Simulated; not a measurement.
# Mn2Co2C: a trial structure relaxed

Where does Mn2Co2C go from the start given, structure listed in a database for this formula (P4/mmm, No. 123)?

Method: DFT r2SCAN, scalar-relativistic, plane waves, PAW.

1 further run of the same task is left out (it didn't finish).

## Step 1: The structure to begin with

It takes space group P4/mmm (No. 123, tetragonal). Conventional cell: a = 3.759 Å, b = 3.759 Å, c = 3.824 Å, α = 90.00°, β = 90.00°, γ = 90.00°. Mn (site symmetry 4/mmm) has 4 Mn at 2.66 Å and 8 Co at 2.68 Å as nearest neighbours. Mn (site symmetry 4/mmm) is surrounded by 2 C at 1.91 Å. Around Co (site symmetry mmm) lie 2 C at 1.88 Å. Around C (site symmetry 4/mmm) lie 4 Co at 1.88 Å and 2 Mn at 1.91 Å.

As a file:

```cif
data_structure
_symmetry_space_group_name_H-M 'P 1'
_symmetry_Int_Tables_number 1
_cell_length_a 3.7592
_cell_length_b 3.7592
_cell_length_c 3.8244
_cell_angle_alpha 90.000
_cell_angle_beta 90.000
_cell_angle_gamma 90.000
_cell_volume 54.04
loop_
_atom_site_label
_atom_site_type_symbol
_atom_site_fract_x
_atom_site_fract_y
_atom_site_fract_z
_atom_site_occupancy
Mn1 Mn 0.00000 0.00000 0.00000 1
Mn2 Mn 0.50000 0.50000 0.00000 1
Co1 Co 0.50000 0.00000 0.50000 1
Co2 Co 0.00000 0.50000 0.50000 1
C1 C 0.50000 0.50000 0.50000 1
```

## Step 2: A first look at the start

Contents of input.yaml:

```yaml
crystal:
  lattice:
    - [3.759191, 0.0, 0.0]
    - [0.0, 3.759191, 0.0]
    - [0.0, 0.0, 3.824369]
  atoms:
    - { symbol: Mn, position: [0.0, 0.0, 0.0], spin: 4.0 }
    - { symbol: Mn, position: [0.5, 0.5, 0.0], spin: 4.0 }
    - { symbol: Co, position: [0.5, 0.0, 0.5], spin: 3.0 }
    - { symbol: Co, position: [0.0, 0.5, 0.5], spin: 3.0 }
    - { symbol: C, position: [0.5, 0.5, 0.5] }
basis:
  ecutwfc: 500
kpoints:
  mp_grid: { grid: [6, 6, 6] }
hamiltonian:
  xc: r2scan
scf:
  occupations: { method: gaussian, width: 0.1 }
  lower_state_search: "off"
output:
  forces: true
  stress: true
  eigenvalues: true
  populations: true
magnetization:
  spin_polarized: true
```

Started as:

```
$ dft run input.yaml --threads 1 --pin off --max-ram 2560MiB --backend cpu --events-out ev --progress --plain --runs-dir out
```

Log:

```text
Warning: RAYON_NUM_THREADS=1 ignored (pool sized by the plan → 1); use --threads N
Engine: dft, aarch64-unknown-linux-gnu
Pseudopotentials: kind: paw
Pseudopotential: Mn, paw, valence charge 15, recommended cutoff 500 eV (meta_gga), Mn.paw
Pseudopotential: Co, paw, valence charge 17, recommended cutoff 500 eV (meta_gga), Co.paw
Pseudopotential: C, paw, valence charge 4, recommended cutoff 500 eV (meta_gga), C.paw
Functional definition: r2SCAN
  parameter k0 = 0.174
  parameter k1 = 0.065
  parameter a1 = 4.9479
  exchange = r2scan_x(k0 = k0, k1 = k1, a1 = a1)
  correlation = r2scan_c
Crystal: 5 atoms, lattice volume = 54.044 Å³
Basis set: ecut = 500 eV, 1357 PW (Γ), exchange–correlation on 120×120×120 points (64 copies of the dense FFT grid, shifted against one another)
Bands: 50, of which v1, the nominal top of the filled ones, is band 34 counted from 1 (33 counted from 0)
Symmetry: 16 space group operations
Space group: P4/mmm (ITA 123), of the structure as read, at distance tolerance 3.8e-5 Å
Magnetic group: BNS 123.339 (UNI 999), of the structure as read, at distance tolerance 3.8e-5 Å
k-points: 40 of 216
Non-local potential: Mn, projectors of the file, l = 0: 3, l = 1: 2, l = 2: 3, l = 3: 1
Non-local potential: Co, projectors of the file, l = 0: 3, l = 1: 2, l = 2: 3, l = 3: 1
Non-local potential: C, projectors of the file, l = 0: 2, l = 1: 2, l = 2: 1
PAW form: soft (Blöchl's): semilocal exchange-correlation on the pseudo side does not see the compensation charge
PAW frozen core: Mn, regenerated for the run's functional (the file was generated under x = pbe(κ = 0.804, μ = 0.2195149727645171), c = pbe(β = 0.06672455060314922))
PAW frozen core: Co, regenerated for the run's functional (the file was generated under x = pbe(κ = 0.804, μ = 0.2195149727645171), c = pbe(β = 0.06672455060314922))
PAW frozen core: C, regenerated for the run's functional (the file was generated under x = pbe(κ = 0.804, μ = 0.2195149727645171), c = pbe(β = 0.06672455060314922))
PAW one-centre angular grid: Mn, 590 points (default); XC on 160 Gauss nodes
PAW one-centre angular grid: Co, 590 points (default); XC on 160 Gauss nodes
PAW one-centre angular grid: C, 302 points (default); XC on 239 of its mesh's 2573 points in the sphere
Initial density: superposition of atomic densities (chi_scale 0.1, normalization cell, long waves kept (reshape's long-wave potential 0.00 eV rms))
Starting moments: Σ|m| = 14 μB on 4 of 5 sites
Initial wavefunctions: pseudopotential atomic-orbital guess
Functional: x = r2scan, c = r2scan; τ floored in thin density (d = 2e-4 eV/Å³)
SCF iter   1: F=-18320.685100 eV  HF=-18321.090524 eV  |F-HF|=4.05e-1  |Δ(HF+E_count)|=         —  Δρ=7.36e-2 (↑7.35e-2 ↓7.36e-2)  dr2=2.19e0  dr2_τ=1.62e-1  dr2_m=2.32e0  M=11.033 μB ∫|m|=11.396 μB  β_m=1.20  ethr=3.10e-3  ⟨swp⟩=6.2  Hψ=14717  notcnv=0  defer=40
Mixer restart at iter 1: flushing history
preconditioner: auto → Kerker (q_TF=auto, 2.835 Å⁻¹)  [metal: Δε(μ)=0.004 eV  Ē_g=10.866 eV  σ=0.100 eV  W_gap=0.02  n_scr=18 (ndim 8)  ℏωp=30.3 eV  f_vac=0.000  D(μ)=4.55/eV (n_scr^D=56)]
spin=Collinear: Kerker preconditioning applied to the charge; magnetization (m = ρ↑ − ρ↓) channel mixes plain (no charge-response kernel on spin).
spin-set hold released at iteration 1 (the charge has settled, or the pull on large starting moments outlasts its swing): the magnetisation degrees of freedom join the quasi-Newton model from the next iteration; the mixer history was flushed
SCF iter   2: F=-18321.589529 eV  HF=-18321.602636 eV  |F-HF|=1.31e-2  |Δ(HF+E_count)|=   5.12e-1  Δρ=1.88e-2 (↑1.88e-2 ↓1.86e-2)  dr2=1.02e0  dr2_τ=9.44e-3  dr2_m=6.52e-3  M=10.448 μB ∫|m|=11.210 μB  β_m=1.20  ethr=3.10e-3  ⟨swp⟩=2.2  Hψ=6384  notcnv=0  defer=383  κ⁻¹=1.0e0(r=1)
SCF iter   3: F=-18322.031375 eV  HF=-18321.957825 eV  |F-HF|=7.35e-2  |Δ(HF+E_count)|=   3.55e-1  Δρ=1.30e-2 (↑1.30e-2 ↓1.24e-2)  dr2=3.89e-1  dr2_τ=3.18e-3  dr2_m=9.36e-3  M=10.365 μB ∫|m|=11.144 μB  β_m=1.20  ethr=1.50e-3  ⟨swp⟩=2.1  Hψ=4880  notcnv=0  defer=383  κ⁻¹=1.0e-1(r=2)
SCF iter   4: F=-18322.063975 eV  HF=-18322.185580 eV  |F-HF|=1.22e-1  |Δ(HF+E_count)|=   2.28e-1  Δρ=2.53e-2 (↑1.19e-2 ↓2.53e-2)  dr2=3.69e-1  dr2_τ=1.81e-3  dr2_m=1.19e-1  M=9.923 μB ∫|m|=10.746 μB  β_m=1.20  ethr=5.72e-4  ⟨swp⟩=2.0  Hψ=5809  notcnv=0  defer=398  κ⁻¹=9.1e-2(r=3)
SCF iter   5: F=-18322.303030 eV  HF=-18322.254736 eV  |F-HF|=4.83e-2  |Δ(HF+E_count)|=   6.92e-2  Δρ=1.29e-2 (↑7.82e-3 ↓1.29e-2)  dr2=9.60e-2  dr2_τ=5.50e-4  dr2_m=3.46e-2  M=9.789 μB ∫|m|=10.622 μB  β_m=1.20  ethr=5.43e-4  ⟨swp⟩=2.0  Hψ=4989  notcnv=0  defer=403  κ⁻¹=2.7e-3(r=4)
SCF iter   6: F=-18322.341115 eV  HF=-18322.319403 eV  |F-HF|=2.17e-2  |Δ(HF+E_count)|=   6.47e-2  Δρ=8.43e-3 (↑5.11e-3 ↓8.43e-3)  dr2=6.45e-2  dr2_τ=2.70e-4  dr2_m=1.04e-2  M=9.614 μB ∫|m|=10.445 μB  β_m=1.20  ethr=1.41e-4  ⟨swp⟩=2.0  Hψ=4975  notcnv=0  defer=403  κ⁻¹=1.4e-3(r=5)
SCF iter   7: F=-18322.405270 eV  HF=-18322.384389 eV  |F-HF|=2.09e-2  |Δ(HF+E_count)|=   6.50e-2  Δρ=3.11e-3 (↑3.11e-3 ↓2.57e-3)  dr2=5.03e-3  dr2_τ=1.25e-4  dr2_m=9.13e-4  M=9.450 μB ∫|m|=10.259 μB  β_m=1.20  ethr=9.49e-5  ⟨swp⟩=2.2  Hψ=5992  notcnv=0  defer=404  κ⁻¹=1.0e-3(r=6)
SCF iter   8: F=-18322.415292 eV  HF=-18322.409318 eV  |F-HF|=5.97e-3  |Δ(HF+E_count)|=   2.49e-2  Δρ=2.59e-3 (↑2.59e-3 ↓2.15e-3)  dr2=4.58e-3  dr2_τ=7.39e-5  dr2_m=1.39e-4  M=9.328 μB ∫|m|=10.125 μB  β_m=1.20  ethr=7.40e-6  ⟨swp⟩=2.0  Hψ=7682  notcnv=0  defer=404  κ⁻¹=1.2e-4(r=7)
SCF iter   9: F=-18322.421301 eV  HF=-18322.418042 eV  |F-HF|=3.26e-3  |Δ(HF+E_count)|=   8.72e-3  Δρ=1.32e-3 (↑1.03e-3 ↓1.32e-3)  dr2=6.93e-4  dr2_τ=1.62e-5  dr2_m=3.79e-5  M=9.268 μB ∫|m|=10.060 μB  β_m=1.20  ethr=6.73e-6  ⟨swp⟩=2.1  Hψ=5601  notcnv=0  defer=404  κ⁻¹=3.3e-5(r=8)
SCF iter  10: F=-18322.423462 eV  HF=-18322.422506 eV  |F-HF|=9.55e-4  |Δ(HF+E_count)|=   4.46e-3  Δρ=9.96e-4 (↑5.70e-4 ↓9.96e-4)  dr2=2.42e-4  dr2_τ=6.02e-6  dr2_m=9.56e-5  M=9.244 μB ∫|m|=10.033 μB  β_m=1.20  ethr=1.02e-6  ⟨swp⟩=2.0  Hψ=6716  notcnv=0  defer=404  κ⁻¹=9.5e-5(r=8)
SCF iter  11: F=-18322.424268 eV  HF=-18322.423792 eV  |F-HF|=4.77e-4  |Δ(HF+E_count)|=   1.29e-3  Δρ=6.60e-4 (↑4.13e-4 ↓6.60e-4)  dr2=1.19e-4  dr2_τ=2.83e-6  dr2_m=2.64e-5  M=9.225 μB ∫|m|=10.015 μB  β_m=1.20  ethr=3.56e-7  ⟨swp⟩=2.0  Hψ=6662  notcnv=0  defer=404  κ⁻¹=2.5e-5(r=8)
SCF iter  12: F=-18322.424353 eV  HF=-18322.424429 eV  |F-HF|=7.56e-5  |Δ(HF+E_count)|=   6.37e-4  Δρ=7.13e-4 (↑3.90e-4 ↓7.13e-4)  dr2=4.15e-4  dr2_τ=2.39e-6  dr2_m=1.48e-5  M=9.217 μB ∫|m|=10.007 μB  β_m=1.20  ethr=1.75e-7  ⟨swp⟩=2.0  Hψ=6646  notcnv=0  defer=404  κ⁻¹=6.2e-5(r=8)
SCF iter  13: F=-18322.424714 eV  HF=-18322.424703 eV  |F-HF|=1.11e-5  |Δ(HF+E_count)|=   2.74e-4  Δρ=3.15e-4 (↑1.85e-4 ↓3.15e-4)  dr2=8.47e-5  dr2_τ=5.76e-7  dr2_m=3.34e-6  M=9.210 μB ∫|m|=9.999 μB  β_m=1.20  ethr=1.75e-7  ⟨swp⟩=2.0  Hψ=6637  notcnv=0  defer=404  κ⁻¹=5.4e-5(r=8)
SCF iter  14: F=-18322.424809 eV  HF=-18322.424776 eV  |F-HF|=3.27e-5  |Δ(HF+E_count)|=   7.33e-5  Δρ=1.32e-4 (↑1.27e-4 ↓1.32e-4)  dr2=8.47e-6  dr2_τ=1.62e-7  dr2_m=3.58e-6  M=9.210 μB ∫|m|=9.998 μB  β_m=1.20  ethr=1.25e-7  ⟨swp⟩=2.0  Hψ=5140  notcnv=0  defer=404  κ⁻¹=2.8e-5(r=8)
SCF iter  15: F=-18322.424825 eV  HF=-18322.424807 eV  |F-HF|=1.82e-5  |Δ(HF+E_count)|=   3.10e-5  Δρ=9.97e-5 (↑8.22e-5 ↓9.97e-5)  dr2=4.25e-6  dr2_τ=8.79e-8  dr2_m=1.64e-6  M=9.214 μB ∫|m|=10.002 μB  β_m=1.20  ethr=1.25e-8  ⟨swp⟩=2.0  Hψ=5610  notcnv=0  defer=404  κ⁻¹=1.2e-4(r=8)
SCF iter  16: F=-18322.424834 eV  HF=-18322.424826 eV  |F-HF|=8.18e-6  |Δ(HF+E_count)|=   1.91e-5  Δρ=1.10e-4 (↑7.39e-5 ↓1.10e-4)  dr2=7.99e-6  dr2_τ=6.28e-8  dr2_m=1.21e-6  M=9.216 μB ∫|m|=10.004 μB  β_m=1.20  ethr=6.25e-9  ⟨swp⟩=2.1  Hψ=6341  notcnv=0  defer=404  κ⁻¹=1.1e-4(r=8)
SCF iter  17: F=-18322.424841 eV  HF=-18322.424838 eV  |F-HF|=3.18e-6  |Δ(HF+E_count)|=   1.22e-5  Δρ=6.18e-5 (↑4.16e-5 ↓6.18e-5)  dr2=2.80e-6  dr2_τ=1.67e-8  dr2_m=4.05e-7  M=9.218 μB ∫|m|=10.007 μB  β_m=1.20  ethr=6.25e-9  ⟨swp⟩=2.1  Hψ=6323  notcnv=0  defer=404  κ⁻¹=2.3e-4(r=8)
SCF iter  18: F=-18322.424844 eV  HF=-18322.424843 eV  |F-HF|=1.27e-6  |Δ(HF+E_count)|=   4.69e-6  Δρ=2.68e-5 (↑2.32e-5 ↓2.68e-5)  dr2=5.87e-7  dr2_τ=4.99e-9  dr2_m=1.38e-7  M=9.220 μB ∫|m|=10.009 μB  β_m=1.20  ethr=4.12e-9  ⟨swp⟩=2.0  Hψ=5985  notcnv=0  defer=404  κ⁻¹=1.8e-4(r=8)
SCF iter  19: F=-18322.424845 eV  HF=-18322.424845 eV  |F-HF|=7.16e-8  |Δ(HF+E_count)|=   2.04e-6  Δρ=1.93e-5 (↑1.80e-5 ↓1.93e-5)  dr2=4.56e-7  dr2_τ=6.00e-9  dr2_m=3.16e-9  M=9.222 μB ∫|m|=10.011 μB  β_m=1.20  ethr=8.64e-10  ⟨swp⟩=2.1  Hψ=6159  notcnv=0  defer=404  κ⁻¹=7.3e-5(r=8)
SCF iter  20: F=-18322.424845 eV  HF=-18322.424845 eV  |F-HF|=2.53e-8  |Δ(HF+E_count)|=   4.03e-7  Δρ=8.73e-6 (↑7.97e-6 ↓8.73e-6)  dr2=1.30e-7  dr2_τ=1.11e-9  dr2_m=6.31e-10  M=9.223 μB ∫|m|=10.012 μB  β_m=1.20  ethr=6.70e-10  ⟨swp⟩=2.0  Hψ=6184  notcnv=0  defer=404  κ⁻¹=7.9e-5(r=8)
SCF iter  21: F=-18322.424845 eV  HF=-18322.424845 eV  |F-HF|=2.78e-8  |Δ(HF+E_count)|=   2.51e-8  Δρ=5.37e-6 (↑5.37e-6 ↓4.57e-6)  dr2=2.75e-8  dr2_τ=3.85e-10  dr2_m=1.62e-9  M=9.224 μB ∫|m|=10.013 μB  ethr=1.47e-10  ⟨swp⟩=10.7  Hψ=18662  notcnv=0
SCF 1 converged in 21 iterations: F = -18322.424845 eV  dr2 = 2.75e-8
this state was not tested for a lower state beside it, because the mixer in use, unlike msr1, does not test its closes by its own steps (another_mixer; see scf.mixing.algorithm and scf.lower_state_search)
SCF converged after 21 iterations
Magnetization: 9.2236 μB (38.6118 up, 29.3882 down)
Absolute magnetization: 10.0145 μB (∫|ρ↑−ρ↓|, with the PAW one-centre terms)
Spin contamination: 0.2591 ħ² per cell (⟨S²⟩ above its minimum at these occupations)
Per-site moments (μB) at R_I (Å): [(3.9111033965774844, 1.0964866472486186), (2.5593087565904784, 0.78877610625), (1.270256412478165, 0.77533314375), (1.2702564124781648, 0.77533314375), (-0.107543613598929, 0.77533314375)]
Free energy (F): -18322.424845 eV
Harris-Foulkes:  -18322.424845 eV  (|F-HF|=2.78e-8)
Internal energy: -18322.407125 eV  (E = F + TS)
E sigma→0 (E₀):  -18322.415985 eV
Entropy (-TS):   -0.017721 eV (-3.544 meV/atom)
Fermi energy:    16.802533 eV
--- Per-component energies (eV) ---
  E_band       = -1020.090278
  E_kinetic    = 1607.181113
  E_local      = -9810.084672  (includes V_loc(G=0)·N_el)
  E_nonlocal   = 1437.065188
  E_hartree    = 4099.535447
  E_xc         = -582.062212
  E_vxc        = -848.623518  (∫ρ·V_xc dr)
  E_paw        = -5775.314432  (= ΣΔE_a)
  E_vpaw       = -1659.890190  (= ΣTr[D̂ρ^β])
  E_aug_tail   = 0.000069  (compensation charges beyond the density's cutoff)
  E_vtau       = 55.191194  (kinetic-family band-sum trace: ∫τ·v_τ [+ j·A + Jᵃ·Aᵃ] dr)
  E_ewald      = -9297.546354
  E_core_change = -1.181272  (= ΣΔE_core)
  E_smearing   = -0.017721  (= −TS)
  E_closure    = -0.000000  (closes the sum)
  Σ components = -18322.424845   (vs F -18322.424845, Δ=0.00e0)
--- Forces (eV/Å), atoms counted from 1 ---
  atom   1  Mn    -0.00000000     0.00000000     0.00000000
  atom   2  Mn    -0.00000000    -0.00000000    -0.00000000
  atom   3  Co     0.00000000    -0.00000000    -0.00000000
  atom   4  Co     0.00000000     0.00000000     0.00000000
  atom   5  C      0.00000000    -0.00000000    -0.00000000
  max |Σ_I F_I| component: 4.50e-28 eV/Å
--- Stress (GPa, compression-positive) ---
        8.203675      -0.000000      -0.000000
       -0.000000       8.203675      -0.000000
       -0.000000      -0.000000      -0.052957
  P = ⅓ Tr σ = 5.4515 GPa (54.515 kbar)
--- Band table (eV; the first three rows and the last of 80) ---
  k-point 0 ↑: bands = ["-82.7769", "-82.7616", "-67.5352", "-67.2986", "-44.7910", "-44.7910", "-44.5363", "-44.5363", "-44.4818", "-44.4647", "-35.0595", "-35.0595", "-35.0144", "-34.8209", "-34.8209", "-34.6631", "2.3754", "9.9388", "11.7390", "11.9485", "11.9656", "12.2078", "12.2078", "13.5097", "13.5097", "13.6099", "13.6438", "14.0685", "14.0685", "14.7683", "14.9176", "15.3147", "15.4253", "15.7381", "15.7897", "15.9646", "15.9646", "16.1059", "16.1059", "16.1481", "20.9856", "22.6414", "22.8187", "22.8187", "24.4653", "24.5057", "29.0165", "29.6848", "29.6848", "33.5506"]
  k-point 1 ↑: bands = ["-82.7769", "-82.7616", "-67.5352", "-67.2986", "-44.7910", "-44.7910", "-44.5363", "-44.5363", "-44.4817", "-44.4648", "-35.0596", "-35.0596", "-35.0153", "-34.8209", "-34.8209", "-34.6638", "2.5741", "10.0872", "11.8941", "11.9661", "12.0490", "12.0493", "12.0493", "12.6541", "13.4650", "13.4650", "13.4902", "14.1808", "14.1808", "14.7957", "14.9423", "15.3063", "15.3149", "15.7376", "15.7850", "15.8696", "15.8696", "16.1484", "16.3269", "16.3269", "21.2959", "21.8357", "23.0204", "23.0204", "24.5688", "26.0492", "28.1004", "29.0235", "29.0235", "33.6281"]
  k-point 2 ↑: bands = ["-82.7769", "-82.7616", "-67.5352", "-67.2986", "-44.7908", "-44.7908", "-44.5362", "-44.5362", "-44.4816", "-44.4652", "-35.0598", "-35.0598", "-35.0171", "-34.8209", "-34.8209", "-34.6650", "3.0367", "9.9395", "11.5818", "11.7640", "11.7640", "12.2619", "12.3271", "12.4061", "13.1739", "13.4936", "13.4936", "14.3780", "14.3780", "14.5030", "14.8733", "15.1322", "15.2213", "15.3153", "15.3678", "15.3678", "15.6266", "16.1489", "17.0289", "17.0289", "21.0676", "22.0696", "23.2894", "23.2894", "24.7826", "26.6942", "28.2991", "28.2991", "28.7483", "33.3963"]
  k-point 39 ↓: bands = ["-80.6331", "-80.6331", "-63.1384", "-62.0011", "-42.9553", "-42.8305", "-42.3486", "-42.3486", "-42.3184", "-42.2128", "-31.0941", "-30.4633", "-30.4633", "-29.5046", "-29.5046", "-29.4944", "5.0578", "9.5198", "9.5198", "9.8462", "13.4103", "14.7398", "14.7398", "15.8056", "15.9247", "16.0354", "16.0354", "16.0813", "16.3173", "16.4037", "16.4037", "17.7866", "18.4573", "18.4573", "18.7662", "19.1249", "19.9409", "19.9813", "19.9813", "20.4657", "21.8276", "21.8276", "22.5490", "24.5142", "29.4333", "29.4333", "30.2170", "30.6698", "34.5561", "34.5561"]
--- Löwdin populations: 5 sites ---
  site symbol       q [e]    m [muB]
     0     Mn     14.4912     4.0954
     1     Mn     14.5306     3.0279
     2     Co     16.5853     1.2623
     3     Co     16.5853     1.2623
     4      C      4.9436    -0.1750
  spilling = 0.012705 (of n_electrons = 68.000000)
```

Wall time 64 s (1 thread of Arm Neoverse V1, shared host); peak memory 0.58 GiB.

By site:

```tsv
atom	moment in the atom's sphere (μB)	Löwdin electrons
Mn1	3.91	14.49
Mn2	2.56	14.53
Co3	1.27	16.59
Co4	1.27	16.59
C5	-0.11	4.94
```

The Löwdin counts miss 0.86 of the 68 electrons, which the atomic orbitals do not span, so they are no charges.

The probe gives pressure 5.5 GPa, largest force 0.00 eV/Å, gap on this mesh none (metal). With stress or forces this large, a rough relaxation on a coarse mesh goes ahead of the careful one.

(Continued in part 2 of 3.)
